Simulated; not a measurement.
**CaHg: a line through an energy map**

One line of a two-coordinate grid on CaHg (Pm-3m, No. 221; 2 atoms in the cell): length along [111] over the lengths across it is varied, at volume per atom = 25.35 Å³.

Computed with an electronic-structure code (DFT LDA, scalar-relativistic, plane waves, PAW, unless a step's input says otherwise).

27 further runs of the same task are left out: 1 that didn't finish, 26 set aside as unsound or not needed.

**1. The system as given**

It takes space group Pm-3m (No. 221, cubic). The conventional cell has a = 3.653 Å, b = 3.653 Å, c = 3.653 Å, α = 90.00°, β = 90.00°, γ = 90.00°. Ca (site symmetry m-3m) has 8 Hg at 3.16 Å as nearest neighbours. Around Hg (site symmetry m-3m) lie 8 Ca at 3.16 Å.

Structure file:

```
CELL_PARAMETERS angstrom
3.65309 0.00000 0.00000
0.00000 3.65309 0.00000
0.00000 0.00000 3.65309
ATOMIC_POSITIONS crystal
Ca 0.00000 0.00000 0.00000
Hg 0.50000 0.50000 0.50000
```

It goes back to an entry of the Materials Project, which need not be the stable form.

It is the result of an earlier relaxation at this level (volume 24.38 Å³/atom; gap on the mesh: none (metal)).

**2. The scan**

The energy is mapped over volume and the cell's shape.

First coordinate, volume per atom: 7 values from 21.45 to 27.30 Å³. Second coordinate, length along [111] over the lengths across it, relative to the cubic cell: 9 values from 0.786 to 2.062.

Nothing else is relaxed (symmetry fixes all fractional coordinates). Energies count from the relaxed crystal. Points are written as (first, second).

**3. Grid point (25.35 Å³, 0.786)**

input.yaml

```yaml
crystal:
  lattice:
    - [3.7244858379, -0.2866634706, -0.2866634706]
    - [-0.2866634706, 3.7244858379, -0.2866634706]
    - [-0.2866634706, -0.2866634706, 3.7244858379]
  atoms:
    - { symbol: Ca, position: [0.0, 0.0, 0.0] }
    - { symbol: Hg, position: [0.5, 0.5, 0.5] }
basis:
  ecutwfc: 420
kpoints:
  mp_grid: { grid: [14, 14, 14] }
hamiltonian:
  xc: lda
  pseudopotentials: { kind: paw }
scf:
  occupations: { method: gaussian, width: 0.15 }
output:
  forces: true
  stress: true
  eigenvalues: true
```

The run is started by

```bash
> dft run input.yaml --threads 1 --pin off --max-ram 2048MiB --backend cpu --events-out ev --progress --plain --runs-dir out
```

Output, shortened:

```text
Warning: RAYON_NUM_THREADS=1 ignored (pool sized by the plan → 1); use --threads N
[...]
Pseudopotentials: kind: paw
Pseudopotential: Ca, paw, valence charge 10, recommended cutoff 420 eV (normal), Ca.paw
Pseudopotential: Hg, paw, valence charge 20, recommended cutoff 420 eV (normal), Hg.paw
Functional definition: SPW92
[...]
Crystal: 2 atoms, lattice volume = 50.700 Å³
Basis set: ecut = 420 eV, 973 PW (Γ)
Bands: 19, of which v1, the nominal top of the filled ones, is band 15 counted from 1 (14 counted from 0)
Symmetry: 12 space group operations
Space group: R-3m (ITA 166), of the structure as read, at distance tolerance 3.7e-5 Å
k-points: 288 of 2744
[...]
SCF iter   1: F=—  HF=-15295.891896 eV  |F-HF|=—  |Δ(HF+E_count)|=         —  Δρ=4.48e-3  dr2=4.89e-3  ethr=1.77e-3  ⟨swp⟩=6.1  Hψ=28573  notcnv=0
[...]
SCF iter   7: F=-15295.891146 eV  HF=-15295.891146 eV  |F-HF|=4.71e-9  |Δ(HF+E_count)|=   5.54e-8  Δρ=2.73e-6  dr2=6.60e-9  ethr=3.33e-10  ⟨swp⟩=4.4  Hψ=18294  notcnv=0
[...]
SCF converged after 7 iterations
Free energy (F): -15295.891146 eV
[...]
E sigma→0 (E₀):  -15295.884540 eV
Entropy (-TS):   -0.013212 eV (-6.606 meV/atom)
Fermi energy:    11.415604 eV
[...]
--- Forces (eV/Å), atoms counted from 1 ---
  atom   1  Ca    -0.00000000     0.00000000    -0.00000000
  atom   2  Hg    -0.00000000    -0.00000000    -0.00000000
[...]
--- Stress (GPa, compression-positive) ---
        2.279519       7.438349       7.438349
        7.438349       2.279519       7.438349
        7.438349       7.438349       2.279519
  P = ⅓ Tr σ = 2.2795 GPa (22.795 kbar)
--- Band table (eV; the first three rows and the last of 288) ---
  k-point 0: bands = ["-104.3895", "-52.8015", "-52.5859", "-52.5859", "-29.4982", "-10.8508", "-10.6798", "-10.6798", "3.5034", "3.5404", "3.5404", "3.9020", "4.2045", "4.2045", "13.3212", "13.3212", "15.1527", "15.6626", "15.6626"]
[...]
```

Wall time 23 s (1 thread of Arm Neoverse N1, shared host); peak memory 0.46 GiB.

That is 252 meV/atom from the zero.

**4. Changed: xc pbesol, n_extra_bands 16, ecutwfc left out**

Edit input.yaml of step 3 so:

```diff
@@ -8,4 +8,2 @@
     - { symbol: Hg, position: [0.5, 0.5, 0.5] }
-basis:
-  ecutwfc: 420
 kpoints:
@@ -13,3 +11,3 @@
 hamiltonian:
-  xc: lda
+  xc: pbesol
   pseudopotentials: { kind: paw }
@@ -17,5 +15,6 @@
   occupations: { method: gaussian, width: 0.15 }
+  n_extra_bands: 16
 output:
   forces: true
+  eigenvalues: true
   stress: true
-  eigenvalues: true
```

The run is started by

```bash
> dft run input.yaml --threads 1 --pin off --max-ram 2048MiB --backend cpu --events-out ev --progress --plain --runs-dir out
```

Output, shortened:

```text
Warning: RAYON_NUM_THREADS=1 ignored (pool sized by the plan → 1); use --threads N
scf.n_extra_bands = 16 over 15 filled bands (N_el = 30.0): the run solves 31 bands
[...]
[... 3 set-up lines as earlier in the session ...]
Functional definition: PBEsol
[...]
Crystal: 2 atoms, lattice volume = 50.700 Å³
Basis set: ecut = 420 eV, 973 PW (Γ), exchange–correlation on 54×54×54 points (8 copies of the dense FFT grid, shifted against one another)
Bands: 31, of which v1, the nominal top of the filled ones, is band 15 counted from 1 (14 counted from 0)
[... 2 set-up lines as earlier in the session ...]
k-points: 288 of 2744
[...]
SCF iter   1: F=—  HF=-15462.448709 eV  |F-HF|=—  |Δ(HF+E_count)|=         —  Δρ=2.61e-3  dr2=2.55e-3  ethr=1.77e-3  ⟨swp⟩=6.3  Hψ=48045  notcnv=0  defer=1085
[...]
SCF iter   6: F=-15462.448345 eV  HF=-15462.448345 eV  |F-HF|=4.38e-8  |Δ(HF+E_count)|=   1.52e-8  Δρ=1.08e-5  dr2=6.90e-8  ethr=3.33e-10  ⟨swp⟩=10.1  Hψ=45487  notcnv=0
[...]
SCF converged after 6 iterations
Free energy (F): -15462.448345 eV
[...]
E sigma→0 (E₀):  -15462.441812 eV
Entropy (-TS):   -0.013067 eV (-6.533 meV/atom)
Fermi energy:    11.615073 eV
[...]
--- Forces (eV/Å), atoms counted from 1 ---
  atom   1  Ca    -0.00000000     0.00000000     0.00000000
  atom   2  Hg     0.00000000    -0.00000000     0.00000000
[...]
--- Stress (GPa, compression-positive) ---
        4.641477       7.947931       7.947931
        7.947931       4.641477       7.947931
        7.947931       7.947931       4.641477
  P = ⅓ Tr σ = 4.6415 GPa (46.415 kbar)
--- Band table (eV; the first three rows and the last of 288) ---
[...]
```

Run time: 33 s. Hardware: 1 thread of Arm Neoverse N1, shared host; peak memory 0.56 GiB.

| run | ending | energy change | pressure (GPa) | gap (eV) | force (eV/Å) | cycles | time |
| --- | --- | --- | --- | --- | --- | --- | --- |
| step 3 | converged | - | 2.3 | 0.00 | 0.00 | 7 | 23 s |
| variant | converged | not comparable | 4.6 | 0.00 | 0.00 | 6 | 33 s |

A change of functional puts the total energy on another scale; the pressure goes from 2.3 to 4.6 GPa. At this fixed cell a higher pressure means that this functional prefers a larger volume than the reference. Cost: 6 SCF cycles against 7, 33 s against 23 s.

**5. The run at (25.35 Å³, 0.886)**

Edit input.yaml of step 3 so:

```diff
@@ -2,5 +2,5 @@
   lattice:
-    - [3.7244858379, -0.2866634706, -0.2866634706]
-    - [-0.2866634706, 3.7244858379, -0.2866634706]
-    - [-0.2866634706, -0.2866634706, 3.7244858379]
+    - [3.7070461991, -0.1458981597, -0.1458981597]
+    - [-0.1458981597, 3.7070461991, -0.1458981597]
+    - [-0.1458981597, -0.1458981597, 3.7070461991]
   atoms:
```

The run is started by

```bash
> dft run input.yaml --threads 1 --pin off --max-ram 2048MiB --backend cpu --events-out ev --progress --plain --runs-dir out
```

Output, shortened:

```text
[...]
SCF converged after 6 iterations
Free energy (F): -15296.278242 eV
[...]
E sigma→0 (E₀):  -15296.271202 eV
Entropy (-TS):   -0.014080 eV (-7.040 meV/atom)
Fermi energy:    11.309160 eV
[...]
--- Forces (eV/Å), atoms counted from 1 ---
  atom   1  Ca     0.00000000     0.00000000     0.00000000
  atom   2  Hg    -0.00000000     0.00000000    -0.00000000
[...]
--- Stress (GPa, compression-positive) ---
       -0.741258       3.020730       3.020730
        3.020730      -0.741258       3.020730
        3.020730       3.020730      -0.741258
  P = ⅓ Tr σ = -0.7413 GPa (-7.413 kbar)
--- Band table (eV; the first three rows and the last of 288) ---
  k-point 0: bands = ["-104.2488", "-52.5712", "-52.4822", "-52.4822", "-29.5004", "-10.7532", "-10.6992", "-10.6992", "3.6972", "3.6972", "3.7508", "4.0713", "4.3035", "4.3035", "13.1360", "13.1360", "15.6346", "15.7647", "15.7647"]
[...]
```

It took 24 s on 1 thread of Arm Neoverse N1, shared host; peak memory 0.46 GiB.

That is 58 meV/atom from the zero.

**6. The run at (25.35 Å³, 1.000)**

Edit input.yaml of step 5 so:

```diff
@@ -2,5 +2,5 @@
   lattice:
-    - [3.7070461991, -0.1458981597, -0.1458981597]
-    - [-0.1458981597, 3.7070461991, -0.1458981597]
-    - [-0.1458981597, -0.1458981597, 3.7070461991]
+    - [3.7011440339, 0.0, 0.0]
+    - [0.0, 3.7011440339, 0.0]
+    - [0.0, 0.0, 3.7011440339]
   atoms:
```

The run is started by

```bash
> dft run input.yaml --threads 1 --pin off --max-ram 2048MiB --backend cpu --events-out ev --progress --plain --runs-dir out
```

Output, shortened:

```text
Warning: RAYON_NUM_THREADS=1 ignored (pool sized by the plan → 1); use --threads N
[...]
[... 4 set-up lines as earlier in the session ...]
[...]
Crystal: 2 atoms, lattice volume = 50.700 Å³
Basis set: ecut = 420 eV, 1021 PW (Γ)
Bands: 19, of which v1, the nominal top of the filled ones, is band 15 counted from 1 (14 counted from 0)
Symmetry: 48 space group operations
Space group: Pm-3m (ITA 221), of the structure as read, at distance tolerance 3.7e-5 Å
k-points: 120 of 2744
[...]
SCF iter   1: F=—  HF=-15296.387666 eV  |F-HF|=—  |Δ(HF+E_count)|=         —  Δρ=4.72e-3  dr2=7.84e-3  ethr=1.77e-3  ⟨swp⟩=5.8  Hψ=11176  notcnv=0
[...]
SCF iter   6: F=-15296.385189 eV  HF=-15296.385189 eV  |F-HF|=1.03e-8  |Δ(HF+E_count)|=   1.81e-7  Δρ=8.50e-6  dr2=4.03e-8  ethr=3.33e-10  ⟨swp⟩=6.0  Hψ=9681  notcnv=0
[...]
SCF converged after 6 iterations
Free energy (F): -15296.385189 eV
[...]
E sigma→0 (E₀):  -15296.377895 eV
Entropy (-TS):   -0.014589 eV (-7.294 meV/atom)
Fermi energy:    11.257943 eV
[...]
--- Forces (eV/Å), atoms counted from 1 ---
  atom   1  Ca    -0.00000000    -0.00000000     0.00000000
  atom   2  Hg     0.00000000     0.00000000     0.00000000
[...]
--- Stress (GPa, compression-positive) ---
       -1.639350      -0.000000       0.000000
       -0.000000      -1.639350       0.000000
        0.000000       0.000000      -1.639350
  P = ⅓ Tr σ = -1.6393 GPa (-16.393 kbar)
--- Band table (eV; the first three rows and the last of 120) ---
  k-point 0: bands = ["-104.2098", "-52.4714", "-52.4714", "-52.4714", "-29.5098", "-10.7196", "-10.7196", "-10.7196", "3.7356", "3.7356", "3.7721", "4.2822", "4.2822", "4.2822", "13.0718", "13.0718", "15.8083", "15.8083", "15.8083"]
[...]
```

Run time: 10 s. Hardware: 1 thread of Arm Neoverse N1, shared host; peak memory 0.36 GiB.

Energy on the map's scale: 4.8 meV/atom.

**7. The run at (25.35 Å³, 1.128)**

Edit input.yaml of step 6 so:

```diff
@@ -2,5 +2,5 @@
   lattice:
-    - [3.7011440339, 0.0, 0.0]
-    - [0.0, 3.7011440339, 0.0]
-    - [0.0, 0.0, 3.7011440339]
+    - [3.7072102022, 0.151929016, 0.151929016]
+    - [0.151929016, 3.7072102022, 0.151929016]
+    - [0.151929016, 0.151929016, 3.7072102022]
   atoms:
```

The run is started by

```bash
> dft run input.yaml --threads 1 --pin off --max-ram 2048MiB --backend cpu --events-out ev --progress --plain --runs-dir out
```

Output, shortened:

```text
[...]
SCF converged after 6 iterations
Free energy (F): -15296.310257 eV
[...]
E sigma→0 (E₀):  -15296.303158 eV
Entropy (-TS):   -0.014197 eV (-7.099 meV/atom)
Fermi energy:    11.298416 eV
[...]
--- Forces (eV/Å), atoms counted from 1 ---
  atom   1  Ca     0.00000000    -0.00000000    -0.00000000
  atom   2  Hg    -0.00000000     0.00000000    -0.00000000
[...]
--- Stress (GPa, compression-positive) ---
       -0.901129      -1.757862      -1.757862
       -1.757862      -0.901129      -1.757862
       -1.757862      -1.757862      -0.901129
  P = ⅓ Tr σ = -0.9011 GPa (-9.011 kbar)
--- Band table (eV; the first three rows and the last of 288) ---
  k-point 0: bands = ["-104.2411", "-52.5225", "-52.5225", "-52.4662", "-29.4960", "-10.7168", "-10.7168", "-10.7006", "3.7106", "3.7106", "3.7686", "4.1643", "4.1643", "4.3561", "13.1355", "13.1355", "15.6272", "15.8007", "15.8007"]
[...]
```

Wall time 23 s (1 thread of Arm Neoverse N1, shared host); peak memory 0.46 GiB.

Energy on the map's scale: 42 meV/atom.

[end of part 1 of 2]
